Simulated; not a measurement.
**CdInS₂: a line through a two-coordinate scan**

Aim: follow the energy of CdInS₂ (P-3m1, No. 164; 4 atoms in the cell) along one coordinate, shift of S3 along [0 0 1], with the other held at c/a of the conventional cell at fixed volume = 1.672.

Method: DFT PBE, scalar-relativistic, plane waves, PAW.

40 further runs of the same task are left out: 40 set aside as unsound or not needed.

### 1 The starting structure

It takes space group P-3m1 (No. 164, trigonal). Conventional cell: a = 3.871 Å, b = 3.871 Å, c = 6.811 Å, α = 90.00°, β = 90.00°, γ = 120.00°. Around Cd (site symmetry -3m) lie 6 S at 2.78 Å. In (site symmetry -3m) has 6 S at 2.84 Å as nearest neighbours. S (site symmetry 3m) has 3 Cd at 2.78 Å and 3 In at 2.84 Å as nearest neighbours.

As a file:

```cif
data_structure
_symmetry_space_group_name_H-M 'P-3m1'
_symmetry_Int_Tables_number 164
_cell_length_a 3.8709
_cell_length_b 3.8709
_cell_length_c 6.8111
_cell_angle_alpha 90.000
_cell_angle_beta 90.000
_cell_angle_gamma 120.000
_cell_volume 88.38
loop_
_atom_site_label
_atom_site_type_symbol
_atom_site_symmetry_multiplicity
_atom_site_Wyckoff_symbol
_atom_site_fract_x
_atom_site_fract_y
_atom_site_fract_z
_atom_site_occupancy
Cd1 Cd 1 a 0.00000 0.00000 0.00000 1
In1 In 1 b 0.00000 0.00000 0.50000 1
S1 S 2 d 0.66667 0.33333 0.75786 1
```

It goes back to an entry of the Materials Project, which need not be the stable form.

It is the result of an earlier relaxation at this level (volume 22.10 Å³/atom; gap on the mesh: none (metal)).

### 2 What is varied

Atoms count from 1 in the order of the input.

The energy is mapped over a free internal coordinate and the cell.

First coordinate, shift of S3 along [0 0 1], its symmetry partners moved as symmetry demands (measured in the relaxed cell): 9 values from −0.333 Å. Second coordinate, c/a of the conventional cell at fixed volume: 9 values from 1.408 to 2.111.

Nothing else is relaxed (all other coordinates fixed). Energies count from the relaxed crystal. Points are written as (first, second).

### 3 Point (−0.333 Å, 1.672)

Input file input.yaml:

```yaml
crystal:
  lattice:
    - [3.9376172829, 0.0, 0.0]
    - [-1.9688086414, 3.4100765974, 0.0]
    - [0.0, 0.0, 6.58212105]
  atoms:
    - { symbol: Cd, position: [0.0, 0.0, 0.0] }
    - { symbol: In, position: [0.0, 0.0, 0.5] }
    - { symbol: S, position: [0.6666666667, 0.3333333333, 0.7089643644] }
    - { symbol: S, position: [0.3333333333, 0.6666666667, 0.2910356356] }
basis:
  ecutwfc: 420
kpoints:
  mp_grid: { grid: [12, 12, 6] }
hamiltonian:
  xc: pbe
scf:
  occupations: { method: gaussian, width: 0.15 }
output:
  forces: true
  stress: true
  eigenvalues: true
```

Run with:

```bash
dft run input.yaml --threads 2 --pin off --max-ram 4096MiB --backend cpu --events-out ev --progress --plain --runs-dir out
```

What it wrote, cut to the lines that bear on the results:

```text
Warning: RAYON_NUM_THREADS=2 ignored (pool sized by the plan → 2); use --threads N
[...]
Pseudopotentials: kind: paw
Pseudopotential: Cd, paw, valence charge 20, recommended cutoff 420 eV (normal), Cd.paw
Pseudopotential: In, paw, valence charge 13, recommended cutoff 420 eV (normal), In.paw
Pseudopotential: S, paw, valence charge 6, recommended cutoff 420 eV (normal), S.paw
Functional definition: PBE
[...]
Crystal: 4 atoms, lattice volume = 88.382 Å³
Basis set: ecut = 420 eV, 1761 PW (Γ), exchange–correlation on 54×54×90 points (8 copies of the dense FFT grid, shifted against one another)
Bands: 27, of which v1, the nominal top of the filled ones, is band 23 counted from 1 (22 counted from 0)
Symmetry: 12 space group operations
Space group: P-3m1 (ITA 164), of the structure as read, at distance tolerance 4.5e-5 Å
k-points: 100 of 864
[...]
SCF iter   1: F=—  HF=-15657.563773 eV  |F-HF|=—  |Δ(HF+E_count)|=         —  Δρ=2.25e-3  dr2=7.50e-3  ethr=1.77e-3  ⟨swp⟩=5.2  Hψ=10587  notcnv=0
[...]
SCF iter   7: F=-15657.562167 eV  HF=-15657.562167 eV  |F-HF|=9.11e-10  |Δ(HF+E_count)|=   4.36e-9  Δρ=3.07e-6  dr2=5.26e-9  ethr=2.22e-10  ⟨swp⟩=4.5  Hψ=9311  notcnv=0
[...]
SCF converged after 7 iterations
Free energy (F): -15657.562167 eV
[...]
E sigma→0 (E₀):  -15657.552355 eV
Entropy (-TS):   -0.019624 eV (-4.906 meV/atom)
Fermi energy:    9.811573 eV
[...]
--- Forces (eV/Å), atoms counted from 1 ---
  atom   1  Cd     0.00000000    -0.00000000     0.00000000
  atom   2  In     0.00000000     0.00000000     0.00000000
  atom   3  S      0.00000000     0.00000000     1.09171664
  atom   4  S     -0.00000000    -0.00000000    -1.09171664
[...]
--- Stress (GPa, compression-positive) ---
        0.871054      -0.000000      -0.000000
       -0.000000       0.871054       0.000000
       -0.000000       0.000000       6.662734
  P = ⅓ Tr σ = 2.8016 GPa (28.016 kbar)
--- Band table (eV; the first three rows and the last of 100) ---
  k-point 0: bands = ["-93.0366", "-54.1176", "-54.0971", "-54.0971", "-5.4895", "-5.4692", "-5.4692", "-5.3434", "-5.3434", "-4.8039", "-3.5161", "0.8855", "0.9769", "0.9769", "1.0726", "1.0726", "3.1103", "7.0362", "7.0362", "7.2304", "7.4942", "7.4942", "7.6753", "10.9361", "13.0899", [...]
[...]
```

It took 6.3 s on 2 threads of Intel Xeon at 2.70GHz, shared host; peak memory 0.52 GiB.

Energy on the map's scale: 112 meV/atom.

### 4 Grid point (−0.250 Å, 1.672)

input.yaml: that of step 3 with these lines changed.

```diff
@@ -8,4 +8,4 @@
     - { symbol: In, position: [0.0, 0.0, 0.5] }
-    - { symbol: S, position: [0.6666666667, 0.3333333333, 0.7089643644] }
-    - { symbol: S, position: [0.3333333333, 0.6666666667, 0.2910356356] }
+    - { symbol: S, position: [0.6666666667, 0.3333333333, 0.7211797945] }
+    - { symbol: S, position: [0.3333333333, 0.6666666667, 0.2788202055] }
 basis:
```

Run with:

```bash
dft run input.yaml --threads 2 --pin off --max-ram 4096MiB --backend cpu --events-out ev --progress --plain --runs-dir out
```

What it wrote, cut to the lines that bear on the results:

```text
[...]
SCF converged after 6 iterations
Free energy (F): -15657.720578 eV
[...]
E sigma→0 (E₀):  -15657.711624 eV
Entropy (-TS):   -0.017909 eV (-4.477 meV/atom)
Fermi energy:    9.807855 eV
[...]
--- Forces (eV/Å), atoms counted from 1 ---
  atom   1  Cd    -0.00000000     0.00000000     0.00000000
  atom   2  In    -0.00000000     0.00000000     0.00000000
  atom   3  S      0.00000000     0.00000000     0.88798536
  atom   4  S      0.00000000    -0.00000000    -0.88798536
[...]
--- Stress (GPa, compression-positive) ---
       -0.235052      -0.000000      -0.000000
       -0.000000      -0.235052       0.000000
       -0.000000       0.000000       5.257768
  P = ⅓ Tr σ = 1.5959 GPa (15.959 kbar)
--- Band table (eV; the first three rows and the last of 100) ---
  k-point 0: bands = ["-93.1218", "-54.2048", "-54.1834", "-54.1834", "-5.3572", "-5.3507", "-5.3507", "-5.2475", "-5.2475", "-4.6924", "-3.5331", "0.7726", "0.8639", "0.8639", "0.9827", "0.9827", "3.0166", "7.1062", "7.1062", "7.2053", "7.5798", "7.5798", "7.6679", "10.9082", "13.3936", [...]
[...]
```

Run time: 8 s. Hardware: 2 threads of Intel Xeon at 2.70GHz, shared host; peak memory 0.52 GiB.

That is 72 meV/atom from the zero.

### 5 Grid point (−0.167 Å, 1.672)

input.yaml: that of step 4 with these lines changed.

```diff
@@ -8,4 +8,4 @@
     - { symbol: In, position: [0.0, 0.0, 0.5] }
-    - { symbol: S, position: [0.6666666667, 0.3333333333, 0.7211797945] }
-    - { symbol: S, position: [0.3333333333, 0.6666666667, 0.2788202055] }
+    - { symbol: S, position: [0.6666666667, 0.3333333333, 0.7334099066] }
+    - { symbol: S, position: [0.3333333333, 0.6666666667, 0.2665900934] }
 basis:
@@ -22 +22,5 @@
   eigenvalues: true
+  write_density: true
+  write_potential: true
+  elf: true
+  volumetric_format: npy
```

Run with:

```bash
dft run input.yaml --threads 2 --pin off --max-ram 4096MiB --backend cpu --events-out ev --progress --plain --runs-dir out
```

What it wrote, cut to the lines that bear on the results:

```text
[...]
SCF converged after 7 iterations
Free energy (F): -15657.845246 eV
[...]
E sigma→0 (E₀):  -15657.836922 eV
Entropy (-TS):   -0.016648 eV (-4.162 meV/atom)
Fermi energy:    9.739883 eV
[...]
--- Forces (eV/Å), atoms counted from 1 ---
  atom   1  Cd     0.00000000    -0.00000000     0.00000000
  atom   2  In     0.00000000     0.00000000     0.00000000
  atom   3  S     -0.00000000     0.00000000     0.65625649
  atom   4  S      0.00000000    -0.00000000    -0.65625649
[...]
--- Stress (GPa, compression-positive) ---
       -0.844738      -0.000000       0.000000
       -0.000000      -0.844738       0.000000
       -0.000000       0.000000       4.206692
  P = ⅓ Tr σ = 0.8391 GPa (8.391 kbar)
--- Band table (eV; the first three rows and the last of 100) ---
  k-point 0: bands = ["-93.1875", "-54.2725", "-54.2498", "-54.2498", "-5.2696", "-5.2620", "-5.2620", "-5.1788", "-5.1788", "-4.5937", "-3.5332", "0.6720", "0.7638", "0.7638", "0.9113", "0.9113", "2.9541", "7.1672", "7.1672", "7.1826", "7.6556", "7.6590", "7.6590", "10.9095", "13.6790", [...]
[...]
```

Wall time 7.6 s (2 threads of Intel Xeon at 2.70GHz, shared host); peak memory 0.52 GiB.

Density in a lattice plane of the grid's cell (edges 3.94 and 6.58 Å, at 0.000 of the third edge), which holds Cd and In.

Ten even steps from ' ' (0.05 e/Å³) to '@' (26.59 e/Å³):
```
**==..                  ..==
....                      ..
                            
                            
                            
                            
                            
                            
--::                      ::
==--..                  ..--
--::                      ::
                            
                            
                            
                            
                            
                            
....                      ..
**==..                  ..==
@@##::                  ::##
```
Columns run along the first of these edges and rows up along the second, over one cell in 14 and 20 even steps from the bottom left corner. Atoms in the plane (fractional): Cd at (0.00, 0.00), In at (0.00, 0.50).

ELF in the same plane.

Ten even steps from '0' (0.00) to '9' (0.92):
```
86531111111356
54321122211234
22111355531112
11113567653111
11124677764211
11124677764211
22223466643222
22222233322222
00122111112210
00122110112210
00122111112210
22222233322222
22223466643222
11124677764211
11124677764211
11113567653111
22111355531112
54321122211234
86531111111356
98532100012358
```
Columns run along the first of these edges and rows up along the second, over one cell in 14 and 20 even steps from the bottom left corner. Atoms in the plane (fractional): Cd at (0.00, 0.00), In at (0.00, 0.50).

Both are smooth fields of the valence electrons: close to the nuclei they are not physical.

The highest ELF values outside the cores: 0.87 in the shell around S, 0.8 Å from S.

On the map this point reads 41 meV/atom.

(Part 1 of 2 ends here.)
